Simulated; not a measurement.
**BN: single points about a listed cell**

How do energy, forces, pressure and gap of BN change under random distortions, further strains and shifts, distortions that keep the symmetry, other functionals? Each case is one self-consistent run.

Method: DFT PBE, scalar-relativistic, plane waves, PAW.

### 1 The structure to begin with

It takes space group Fmm2 (No. 42, orthorhombic). The conventional cell has a = 2.503 Å, b = 6.991 Å, c = 4.332 Å, α = 90.00°, β = 90.00°, γ = 90.00°. B (site symmetry mm2) has 3 N at 1.44 Å as nearest neighbours. N (site symmetry mm2) is surrounded by 3 B at 1.44 Å.

As a file:

```
CELL_PARAMETERS angstrom
0.00000 3.49532 2.16609
1.25163 0.00000 2.16609
1.25163 3.49532 0.00000
ATOMIC_POSITIONS crystal
B 0.00005 0.00005 0.99995
N 0.66665 0.66665 0.33335
```

The structure comes from the Materials Project (structure only).

### 2 Random moves and strain, cell strained

What differs from the listed cell: strain xx, yy, zz, yz, xz, xy = +3.2, -0.8, -1.8, +2.2, -0.7, +1.3 %; atoms moved by 0.25 Å root mean square, at most 0.25 Å.

input.yaml reads:

```yaml
crystal:
  lattice:
    - [0.0316322478, 3.5133467987, 2.2027805971]
    - [1.277388125, 0.0631040511, 2.1192307222]
    - [1.3376127772, 3.4831356391, 0.0670283311]
  atoms:
    - { symbol: B, position: [-0.0321681943, 0.0229399406, 1.0907036772] }
    - { symbol: "N", position: [0.6988681843, 0.6437600494, 0.2425963328] }
basis:
  ecutwfc: 420
kpoints:
  mp_grid: { grid: [12, 12, 12] }
hamiltonian:
  xc: pbe
scf:
  occupations: { method: gaussian, width: 0.02 }
output:
  forces: true
  stress: true
  eigenvalues: true
```

Command:

```sh
$ dft run input.yaml --threads 1 --pin off --max-ram 1331MiB --backend cpu --events-out ev --progress --plain --runs-dir out
```

The log of the run (excerpt; [...] marks lines left out):

```text
Warning: RAYON_NUM_THREADS=1 ignored (pool sized by the plan → 1); use --threads N
[...]
Pseudopotentials: kind: paw
Pseudopotential: B, paw, valence charge 3, recommended cutoff 420 eV (normal), B.paw
Pseudopotential: N, paw, valence charge 5, recommended cutoff 420 eV (normal), N.paw
Functional definition: PBE
[...]
Crystal: 2 atoms, lattice volume = 19.040 Å³
Basis set: ecut = 420 eV, 369 PW (Γ), exchange–correlation on 60×36×50 points (8 copies of the dense FFT grid, shifted against one another)
Bands: 8, of which v1, the nominal top of the filled ones, is band 4 counted from 1 (3 counted from 0)
Symmetry: 1 space group operations
Space group: P1 (ITA 1), of the structure as read, at distance tolerance 2.7e-5 Å
k-points: 868 of 1728 (time reversal used)
[...]
SCF iter   1: F=—  HF=-540.168500 eV  |F-HF|=—  |Δ(HF+E_count)|=         —  Δρ=1.12e-2  dr2=1.63e-2  ethr=1.77e-3  ⟨swp⟩=5.0  Hψ=47069  notcnv=0
[...]
SCF iter   6: F=-540.165641 eV  HF=-540.165641 eV  |F-HF|=2.64e-9  |Δ(HF+E_count)|=   4.27e-8  Δρ=3.27e-6  dr2=1.41e-9  ethr=6.73e-10  ⟨swp⟩=2.3  Hψ=25381  notcnv=0
[...]
SCF converged after 6 iterations
Free energy (F): -540.165641 eV
[...]
E sigma→0 (E₀):  -540.165641 eV
Fermi energy:    6.549129 eV
[...]
--- Forces (eV/Å), atoms counted from 1 ---
  atom   1  B     -7.41306500    -3.29346022    -3.27669084
  atom   2  N      7.41307528     3.29350299     3.27668897
[...]
--- Stress (GPa, compression-positive) ---
       25.808975     -24.827810      18.026985
      -24.827849     -13.087214     -10.905889
       18.027141     -10.905859      30.127465
  P = ⅓ Tr σ = 14.2831 GPa (142.831 kbar)
--- Band table (eV; the first three rows and the last of 868) ---
  k-point 0: bands = ["-13.1963", "0.2192", "1.2492", "6.0959", "7.1230", "12.6122", "17.1834", "19.1938"]
[...]
```

Wall time 9.3 s (1 thread of an x86-64 CPU, shared host); peak memory 0.62 GiB.

Sizes of the forces (eV/Å): B1 8.75, N2 8.75.

### 3 A change within the space group

Against the listed cell: strain xx, yy, zz, yz, xz, xy = -2.3, -0.7, -1.0, +0.0, +0.0, +0.0 %; atoms moved by 0.06 Å root mean square, at most 0.06 Å.

input.yaml reads:

```yaml
crystal:
  lattice:
    - [0.0, 3.471477776, 2.1454700514]
    - [1.2226317842, 0.0, 2.1454700514]
    - [1.2226317842, 3.471477776, 0.0]
  atoms:
    - { symbol: B, position: [0.0138984821, 0.0138984821, 0.9861015179] }
    - { symbol: "N", position: [0.6528015079, 0.6528015079, 0.3471984921] }
basis:
  ecutwfc: 420
kpoints:
  mp_grid: { grid: [12, 12, 12] }
hamiltonian:
  xc: pbe
scf:
  occupations: { method: gaussian, width: 0.02 }
output:
  forces: true
  stress: true
  eigenvalues: true
```

Command:

```sh
$ dft run input.yaml --threads 1 --pin off --max-ram 1331MiB --backend cpu --events-out ev --progress --plain --runs-dir out
```

The log of the run (excerpt; [...] marks lines left out):

```text
Warning: RAYON_NUM_THREADS=1 ignored (pool sized by the plan → 1); use --threads N
[...]
[... 4 set-up lines as earlier in the session ...]
[...]
Crystal: 2 atoms, lattice volume = 18.212 Å³
Basis set: ecut = 420 eV, 345 PW (Γ), exchange–correlation on 60×36×50 points (8 copies of the dense FFT grid, shifted against one another)
Bands: 8, of which v1, the nominal top of the filled ones, is band 4 counted from 1 (3 counted from 0)
Symmetry: 4 space group operations
Space group: Fmm2 (ITA 42), of the structure as read, at distance tolerance 2.6e-5 Å
k-points: 280 of 1728 (time reversal used)
[...]
SCF iter   1: F=—  HF=-542.041329 eV  |F-HF|=—  |Δ(HF+E_count)|=         —  Δρ=2.49e-3  dr2=4.10e-4  ethr=1.77e-3  ⟨swp⟩=5.0  Hψ=15338  notcnv=0
[...]
SCF iter   6: F=-542.042931 eV  HF=-542.042931 eV  |F-HF|=1.26e-10  |Δ(HF+E_count)|=   3.96e-8  Δρ=1.10e-6  dr2=1.16e-10  ethr=1.51e-10  ⟨swp⟩=2.0  Hψ=7472  notcnv=0
[...]
SCF converged after 6 iterations
Free energy (F): -542.042931 eV
[...]
E sigma→0 (E₀):  -542.042931 eV
Fermi energy:    6.879378 eV
[...]
--- Forces (eV/Å), atoms counted from 1 ---
  atom   1  B      0.00000000     0.00000000    -4.75731633
  atom   2  N     -0.00000000    -0.00000000     4.75731029
[...]
--- Stress (GPa, compression-positive) ---
       53.053788       0.000000      -0.000000
        0.000000       1.844807      -0.000000
       -0.000000      -0.000000      10.921016
  P = ⅓ Tr σ = 21.9399 GPa (219.399 kbar)
--- Band table (eV; the first three rows and the last of 280) ---
  k-point 0: bands = ["-13.4963", "-0.0963", "1.9027", "4.7202", "9.5456", "14.5920", "18.3342", "18.9078"]
[...]
```

It took 3.2 s on 1 thread of an x86-64 CPU, shared host; peak memory 0.47 GiB.

### 4 A change within the space group

Against the listed cell: strain xx, yy, zz, yz, xz, xy = -4.3, +2.2, -9.3, +0.0, +0.0, +0.0 %; atoms moved by 0.06 Å root mean square, at most 0.06 Å.

input.yaml reads:

```yaml
crystal:
  lattice:
    - [0.0, 3.5732264199, 1.9652295993]
    - [1.1981999257, 0.0, 1.9652295993]
    - [1.1981999257, 3.5732264199, 0.0]
  atoms:
    - { symbol: B, position: [-0.0138011821, -0.0138011821, 1.0138011821] }
    - { symbol: "N", position: [0.6805011721, 0.6805011721, 0.3194988279] }
basis:
  ecutwfc: 420
kpoints:
  mp_grid: { grid: [12, 12, 12] }
hamiltonian:
  xc: pbe
scf:
  occupations: { method: gaussian, width: 0.02 }
output:
  forces: true
  stress: true
  eigenvalues: true
```

Command:

```sh
$ dft run input.yaml --threads 1 --pin off --max-ram 1331MiB --backend cpu --events-out ev --progress --plain --runs-dir out
```

The log of the run (excerpt; [...] marks lines left out):

```text
Warning: RAYON_NUM_THREADS=1 ignored (pool sized by the plan → 1); use --threads N
[...]
[... 4 set-up lines as earlier in the session ...]
[...]
Crystal: 2 atoms, lattice volume = 16.828 Å³
Basis set: ecut = 420 eV, 325 PW (Γ), exchange–correlation on 60×32×54 points (8 copies of the dense FFT grid, shifted against one another)
Bands: 8, of which v1, the nominal top of the filled ones, is band 4 counted from 1 (3 counted from 0)
[... 2 set-up lines as earlier in the session ...]
k-points: 280 of 1728 (time reversal used)
[...]
SCF iter   1: F=—  HF=-540.847841 eV  |F-HF|=—  |Δ(HF+E_count)|=         —  Δρ=7.65e-3  dr2=3.96e-3  ethr=1.77e-3  ⟨swp⟩=5.1  Hψ=15578  notcnv=0
[...]
SCF iter   6: F=-540.849129 eV  HF=-540.849129 eV  |F-HF|=3.15e-9  |Δ(HF+E_count)|=   4.41e-8  Δρ=6.19e-6  dr2=1.84e-9  ethr=6.17e-10  ⟨swp⟩=2.3  Hψ=8296  notcnv=0
[...]
SCF converged after 6 iterations
Free energy (F): -540.849129 eV
[...]
E sigma→0 (E₀):  -540.849129 eV
Fermi energy:    7.344236 eV
[...]
--- Forces (eV/Å), atoms counted from 1 ---
  atom   1  B      0.00000000     0.00000000    12.46304044
  atom   2  N     -0.00000000     0.00000000   -12.46304012
[...]
--- Stress (GPa, compression-positive) ---
       52.046094       0.000000       0.000000
        0.000000       1.300008       0.000000
        0.000000       0.000000     195.400460
  P = ⅓ Tr σ = 82.9155 GPa (829.155 kbar)
--- Band table (eV; the first three rows and the last of 280) ---
  k-point 0: bands = ["-13.7822", "-0.5741", "2.9536", "5.5258", "9.9209", "16.2943", "20.2322", "20.9592"]
[...]
```

Run time: 2.6 s. Hardware: 1 thread of an x86-64 CPU, shared host; peak memory 0.46 GiB.

### 5 Functional and cell changed: PBEsol

What differs from the listed cell: strain xx, yy, zz, yz, xz, xy = +3.9, +4.1, +2.5, +0.0, +0.0, +0.0 %; atoms moved by 0.03 Å root mean square, at most 0.03 Å.

input.yaml reads:

```yaml
crystal:
  lattice:
    - [0.0, 3.637505278, 2.2193554236]
    - [1.2998199358, 0.0, 2.2193554236]
    - [1.2998199358, 3.637505278, 0.0]
  atoms:
    - { symbol: B, position: [-0.0068762661, -0.0068762661, 1.0068762661] }
    - { symbol: "N", position: [0.6735762561, 0.6735762561, 0.3264237439] }
basis:
  ecutwfc: 420
kpoints:
  mp_grid: { grid: [12, 12, 12] }
hamiltonian:
  xc: pbesol
scf:
  occupations: { method: gaussian, width: 0.02 }
output:
  forces: true
  stress: true
  eigenvalues: true
```

Command:

```sh
$ dft run input.yaml --threads 1 --pin off --max-ram 1331MiB --backend cpu --events-out ev --progress --plain --runs-dir out
```

The log of the run (excerpt; [...] marks lines left out):

```text
Warning: RAYON_NUM_THREADS=1 ignored (pool sized by the plan → 1); use --threads N
[...]
[... 3 set-up lines as earlier in the session ...]
Functional definition: PBEsol
[...]
Crystal: 2 atoms, lattice volume = 20.987 Å³
Basis set: ecut = 420 eV, 423 PW (Γ), exchange–correlation on 60×36×54 points (8 copies of the dense FFT grid, shifted against one another)
Bands: 8, of which v1, the nominal top of the filled ones, is band 4 counted from 1 (3 counted from 0)
[... 1 set-up line as earlier in the session ...]
Space group: Fmm2 (ITA 42), of the structure as read, at distance tolerance 2.8e-5 Å
k-points: 280 of 1728 (time reversal used)
[...]
SCF iter   1: F=—  HF=-533.598300 eV  |F-HF|=—  |Δ(HF+E_count)|=         —  Δρ=9.51e-3  dr2=1.63e-2  ethr=1.77e-3  ⟨swp⟩=4.8  Hψ=15078  notcnv=0
[...]
SCF iter   6: F=-533.594650 eV  HF=-533.594650 eV  |F-HF|=2.49e-10  |Δ(HF+E_count)|=   1.27e-7  Δρ=1.15e-6  dr2=1.67e-10  ethr=3.77e-10  ⟨swp⟩=2.2  Hψ=8000  notcnv=0
the search or the solves at the SCF's close seem to have found levels that the self-consistency loop had missed (the run counts 1). By its estimate they hold under 1e-12 electrons; where the run keeps them, the occupations were computed again with them
[...]
SCF converged after 6 iterations
Free energy (F): -533.594650 eV
[...]
E sigma→0 (E₀):  -533.594650 eV
Fermi energy:    5.006406 eV
[...]
--- Forces (eV/Å), atoms counted from 1 ---
  atom   1  B      0.00000000     0.00000000     2.32977898
  atom   2  N      0.00000000     0.00000000    -2.32978423
[...]
--- Stress (GPa, compression-positive) ---
      -31.677024       0.000000       0.000000
        0.000000      -0.118408       0.000000
        0.000000       0.000000     -16.054811
  P = ⅓ Tr σ = -15.9501 GPa (-159.501 kbar)
--- Band table (eV; the first three rows and the last of 280) ---
  k-point 0: bands = ["-13.9135", "-0.8479", "1.2401", "2.4817", "7.8708", "13.1332", "14.8374", "15.2171"]
[...]
```

Run time: 5.8 s. Hardware: 1 thread of an x86-64 CPU, shared host; peak memory 0.48 GiB.

(Part 1 of 2 ends here.)
